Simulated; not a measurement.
# RbOs2: from a guess to a relaxed structure, part 4 of 4

Aim: relax a trial structure of RbOs2 and see where it ends.

DFT PBE, scalar-relativistic, plane waves, PAW.

## (6) Changed: dispersion d4

Input file input.yaml:

```yaml
crystal:
  lattice:
    - [4.7896004509, 0.0, 0.0]
    - [0.0, 4.7896004509, 0.0]
    - [0.0, 0.0, 29.57052352]
  atoms:
    - { symbol: Rb, position: [0.0, 0.0, 0.2874484111] }
    - { symbol: Os, position: [0.5, 0.5, 0.3230442997], spin: 0.38 }
    - { symbol: Os, position: [0.5, 0.5, 0.2518525225], spin: 0.38 }
  periodic: [true, true, false]
basis:
  ecutwfc: 420
kpoints:
  mp_grid: { grid: [10, 10, 1] }
hamiltonian:
  xc: pbe
  dispersion: d4
scf:
  occupations: { method: gaussian, width: 0.1 }
output:
  forces: true
  eigenvalues: true
  stress: true
magnetization:
  spin_polarized: true
```

The run is started by

```sh
dft run input.yaml --threads 1 --pin off --max-ram 2048MiB --backend cpu --events-out ev --progress --plain --runs-dir out
```

The program printed:

```text
Warning: RAYON_NUM_THREADS=1 ignored (pool sized by the plan → 1); use --threads N
Engine: dft, aarch64-unknown-linux-gnu
Pseudopotentials: kind: paw
Pseudopotential: Rb, paw, valence charge 9, recommended cutoff 420 eV (normal), Rb.paw
Pseudopotential: Os, paw, valence charge 16, recommended cutoff 420 eV (normal), Os.paw
Functional definition: PBE
  parameter kappa = 0.804
  parameter beta = 0.06672455060314922
  exchange = pbe_x(kappa = kappa, mu = beta*pi^2/3)
  correlation = pbe_c(beta = beta)
Crystal: 3 atoms, lattice volume = 678.356 Å³
Basis set: ecut = 420 eV, 13151 PW (Γ), exchange–correlation on 72×72×400 points (8 copies of the dense FFT grid, shifted against one another)
Bands: 26, of which v1, the nominal top of the filled ones, is band 21 counted from 1 (20 counted from 0)
Symmetry: 16 space group operations
Space group: P4/mmm (ITA 123), of the structure as read, at distance tolerance 8.8e-5 Å
Magnetic group: BNS 123.339 (UNI 999), of the structure as read, at distance tolerance 8.8e-5 Å
k-points: 21 of 100
Non-local potential: Rb, projectors of the file, l = 0: 3, l = 1: 2, l = 2: 2
Non-local potential: Os, projectors of the file, l = 0: 3, l = 1: 2, l = 2: 2, l = 3: 1
PAW form: soft (Blöchl's): semilocal exchange-correlation on the pseudo side does not see the compensation charge
PAW one-centre angular grid: Rb, 110 points (default); XC on 64 Gauss nodes
PAW one-centre angular grid: Os, 590 points (default); XC on 64 Gauss nodes
Initial density: superposition of atomic densities (neutral atoms: chi_scale 0, normalization atom)
Starting moments: Σ|m| = 0.76 μB on 2 of 3 sites
Initial wavefunctions: pseudopotential atomic-orbital guess
Functional: x = pbe(κ = 0.804, μ = 0.2195149727645171), c = pbe(β = 0.06672455060314922)
SCF iter   1: F=—  HF=-26027.097372 eV  |F-HF|=—  |Δ(HF+E_count)|=         —  Δρ=1.45e-2 (↑1.45e-2 ↓1.10e-2)  dr2=8.13e0  dr2_m=7.71e-2  M=1.001 μB ∫|m|=1.017 μB  β_m=0.30  ethr=3.10e-3  ⟨swp⟩=13.2  Hψ=7592  notcnv=0
Mixer restart at iter 1: flushing history
preconditioner: auto → LDOS  [metal: Δε(μ)=0.007 eV  Ē_g=6.099 eV  σ=0.100 eV  W_gap=0.04  n_scr=60 (ndim 8)  ℏωp=6.8 eV  f_vac=0.774  D(μ)=7.03/eV (n_scr^D=24)]
spin=Collinear: LDOS preconditioning applied to the charge; magnetization (m = ρ↑ − ρ↓) channel mixes plain (no charge-response kernel on spin).
SCF iter   2: F=—  HF=-26026.566246 eV  |F-HF|=—  |Δ(HF+E_count)|=   5.31e-1  Δρ=8.55e-3 (↑8.55e-3 ↓5.70e-3)  dr2=1.48e0  dr2_m=3.99e-2  M=1.046 μB ∫|m|=1.072 μB  β_m=0.40  ethr=3.10e-3  ⟨swp⟩=3.0  Hψ=2388  notcnv=0  defer=23
SCF iter   3: F=—  HF=-26027.238376 eV  |F-HF|=—  |Δ(HF+E_count)|=   6.72e-1  Δρ=2.78e-3 (↑2.78e-3 ↓2.31e-3)  dr2=5.51e-2  dr2_m=1.81e-2  M=1.228 μB ∫|m|=1.267 μB  β_m=0.50  ethr=3.10e-3  ⟨swp⟩=3.0  Hψ=1881  notcnv=0  defer=23
SCF iter   4: F=—  HF=-26027.395591 eV  |F-HF|=—  |Δ(HF+E_count)|=   1.57e-1  Δρ=1.14e-3 (↑9.14e-4 ↓1.14e-3)  dr2=1.67e-2  dr2_m=2.43e-3  M=1.172 μB ∫|m|=1.229 μB  β_m=0.71  ethr=1.34e-4  ⟨swp⟩=3.5  Hψ=2717  notcnv=0  defer=7
SCF iter   5: F=—  HF=-26027.425040 eV  |F-HF|=—  |Δ(HF+E_count)|=   2.94e-2  Δρ=8.28e-4 (↑3.59e-4 ↓8.28e-4)  dr2=3.74e-3  dr2_m=1.53e-3  M=1.157 μB ∫|m|=1.223 μB  β_m=0.85  ethr=4.07e-5  ⟨swp⟩=3.3  Hψ=2437  notcnv=0  defer=7
SCF iter   6: F=—  HF=-26027.429367 eV  |F-HF|=—  |Δ(HF+E_count)|=   4.33e-3  Δρ=5.95e-4 (↑1.28e-4 ↓5.95e-4)  dr2=1.34e-3  dr2_m=6.46e-4  M=1.131 μB ∫|m|=1.202 μB  β_m=0.93  ethr=9.12e-6  ⟨swp⟩=2.6  Hψ=1956  notcnv=0  defer=7
SCF iter   7: F=—  HF=-26027.430708 eV  |F-HF|=—  |Δ(HF+E_count)|=   1.34e-3  Δρ=2.60e-4 (↑9.94e-5 ↓2.60e-4)  dr2=4.10e-4  dr2_m=1.10e-4  M=1.132 μB ∫|m|=1.204 μB  β_m=0.96  ethr=3.28e-6  ⟨swp⟩=2.9  Hψ=2086  notcnv=0  defer=7
SCF iter   8: F=—  HF=-26027.431003 eV  |F-HF|=—  |Δ(HF+E_count)|=   2.95e-4  Δρ=4.05e-5 (↑3.82e-5 ↓4.05e-5)  dr2=8.21e-5  dr2_m=1.10e-6  M=1.137 μB ∫|m|=1.209 μB  β_m=0.88  ethr=1.00e-6  ⟨swp⟩=3.0  Hψ=2318  notcnv=0  defer=7
SCF iter   9: F=—  HF=-26027.431290 eV  |F-HF|=—  |Δ(HF+E_count)|=   2.87e-4  Δρ=1.43e-5 (↑1.43e-5 ↓1.27e-5)  dr2=1.40e-5  dr2_m=1.98e-7  M=1.135 μB ∫|m|=1.208 μB  β_m=0.94  ethr=2.00e-7  ⟨swp⟩=2.5  Hψ=1681  notcnv=0  defer=7
SCF iter  10: F=—  HF=-26027.431291 eV  |F-HF|=—  |Δ(HF+E_count)|=   9.70e-7  Δρ=4.58e-6 (↑3.04e-6 ↓4.58e-6)  dr2=8.70e-8  dr2_m=6.82e-8  M=1.134 μB ∫|m|=1.206 μB  β_m=0.97  ethr=3.42e-8  ⟨swp⟩=2.3  Hψ=1543  notcnv=0  defer=7
SCF iter  11: F=—  HF=-26027.431291 eV  |F-HF|=—  |Δ(HF+E_count)|=   1.34e-7  Δρ=1.86e-6 (↑8.96e-7 ↓1.86e-6)  dr2=2.72e-8  dr2_m=4.71e-9  M=1.134 μB ∫|m|=1.206 μB  β_m=0.87  ethr=2.12e-10  ⟨swp⟩=3.0  Hψ=2384  notcnv=0  defer=7
SCF iter  12: F=-26027.431291 eV  HF=-26027.431291 eV  |F-HF|=4.09e-9  |Δ(HF+E_count)|=   1.14e-9  Δρ=4.55e-7 (↑4.55e-7 ↓4.42e-7)  dr2=1.60e-8  dr2_m=4.17e-11  M=1.134 μB ∫|m|=1.206 μB  ethr=6.64e-11  ⟨swp⟩=7.3  Hψ=5831  notcnv=0
SCF 1 converged in 12 iterations: F = -26027.431291 eV  dr2 = 1.60e-8
SCF converged after 12 iterations
Magnetization: 1.1338 μB (21.0669 up, 19.9331 down)
Absolute magnetization: 1.2062 μB (∫|ρ↑−ρ↓|, with the PAW one-centre terms)
Spin contamination: 0.0136 ħ² per cell (⟨S²⟩ above its minimum at these occupations)
Per-site moments (μB) at R_I (Å): [(-0.004663196610412681, 1.462955542756519), (0.34045426306174514, 0.8683859753758193), (0.3404542630617452, 0.8683859753758193)]
Free energy (F): -26027.431291 eV
Harris-Foulkes:  -26027.431291 eV  (|F-HF|=4.09e-9)
Internal energy: -26027.402649 eV  (E = F + TS)
E sigma→0 (E₀):  -26027.416970 eV
Entropy (-TS):   -0.028642 eV (-9.547 meV/atom)
Fermi energy:    -3.555257 eV
--- Per-component energies (eV) ---
  E_band       = -1192.289186
  E_kinetic    = 1313.364305
  E_local      = -45759.200189  (includes V_loc(G=0)·N_el)
  E_nonlocal   = 175.179675
  E_hartree    = 22114.468043
  E_xc         = -655.622485
  E_vxc        = -693.162791  (∫ρ·V_xc dr)
  E_paw        = -20642.651890  (= ΣΔE_a)
  E_vpaw       = -457.419493  (= ΣTr[D̂ρ^β])
  E_aug_tail   = -0.000142  (compensation charges beyond the density's cutoff)
  E_ewald      = 17427.461295
  E_disp       = -0.401260  (pairwise vdW)
  E_smearing   = -0.028642  (= −TS)
  E_closure    = 0.000000  (closes the sum)
  Σ components = -26027.431291   (vs F -26027.431291, Δ=0.00e0)
--- Forces (eV/Å), atoms counted from 1 ---
  atom   1  Rb    -0.00000000     0.00000000     0.00000000
  atom   2  Os     0.00000000     0.00000000    -0.03186771
  atom   3  Os     0.00000000     0.00000000     0.03186771
  max |Σ_I F_I| component: 1.02e-24 eV/Å
--- 2D stress c σ (N/m, compression-positive) ---
       -0.366405      -0.000000       0.000000
       -0.000000      -0.366405       0.000000
        0.000000       0.000000       0.000000
  P = ½ c Tr σ = -0.3664 N/m
--- Band table (eV; the first three rows and the last of 42) ---
  k-point 0 ↑: bands = ["-89.8282", "-89.4972", "-51.2182", "-48.9269", "-48.9269", "-48.7877", "-48.5985", "-48.5985", "-30.0657", "-14.2740", "-14.1817", "-14.1817", "-8.6341", "-7.5962", "-7.5962", "-7.0861", "-5.8200", "-5.2580", "-4.7190", "-4.2808", "-3.7954", "-3.1535", "-3.1535", "-2.9258", "-1.6458", "-0.0554"]
  k-point 1 ↑: bands = ["-89.8282", "-89.4972", "-51.2182", "-48.9270", "-48.9269", "-48.7877", "-48.5985", "-48.5985", "-30.0653", "-14.2717", "-14.1974", "-14.1823", "-8.6299", "-7.6169", "-7.6019", "-6.9960", "-5.7873", "-5.2360", "-4.6983", "-4.2685", "-3.8123", "-3.1798", "-3.1483", "-2.9031", "-1.5779", "0.0001"]
  k-point 2 ↑: bands = ["-89.8282", "-89.4972", "-51.2182", "-48.9271", "-48.9269", "-48.7877", "-48.5985", "-48.5985", "-30.0643", "-14.2658", "-14.2376", "-14.1839", "-8.6199", "-7.6588", "-7.6164", "-6.7561", "-5.6944", "-5.1778", "-4.6554", "-4.2162", "-3.8546", "-3.2457", "-3.1358", "-2.8511", "-1.4174", "-0.6898"]
  k-point 20 ↓: bands = ["-89.5944", "-89.2604", "-51.0744", "-48.6318", "-48.5502", "-48.5502", "-48.2168", "-48.2168", "-30.0619", "-14.2918", "-14.2918", "-14.2462", "-8.4891", "-7.4563", "-7.4563", "-5.6508", "-5.1909", "-4.4503", "-3.6569", "-3.2696", "-3.2696", "-3.1732", "-3.1354", "-2.4506", "-1.4315", "-1.4315"]
```

It took 62 s on 1 thread of Arm Neoverse V2, shared host; peak memory 1.1 GiB.

| run | ending | energy change | gap (eV) | abs. moment (μB) | force (eV/Å) | cycles | time |
| --- | --- | --- | --- | --- | --- | --- | --- |
| step 5 | converged | 0 | 0.00 | 1.21 | 0.00 | - | 6.1 min |
| variant | converged | -133.8 meV/atom (offset of the dispersion model) | 0.00 | 1.21 | 0.03 | 12 | 62 s |

Changing the dispersion term moves the energy by -133.8 meV/atom, and the largest force goes from 0.00 to 0.03 eV/Å. The dispersion term adds attraction between atoms.

## (7) Results

What follows sums up all 4 parts. Changes of volume or cell count from the first structure of part 1.

| quantity | value |
| --- | --- |
| symmetry at the end (tolerance 0.05 Å) | layer group p4/mmm (No. 61) |
| relaxed cell | a = 4.790 Å, b = 4.790 Å, γ = 90.0° |
| area | 7.65 Å²/atom |
| thickness between outermost nuclei | 2.11 Å |
| energy over the elements | +3.14 eV/atom |
| gap on the mesh | none (metal) |
| total moment | 1.13 μB/cell |

**Reading.** The layer group p4/mmm (No. 61) is kept, and the area per atom shrinks by 20.7 % from the first guess. With a positive formation energy it can't be a ground state. No finished test with a distortion of lower symmetry is shown, so the end may be a saddle point. The runs treat Os without spin-orbit coupling. Other magnetic orders were not searched.
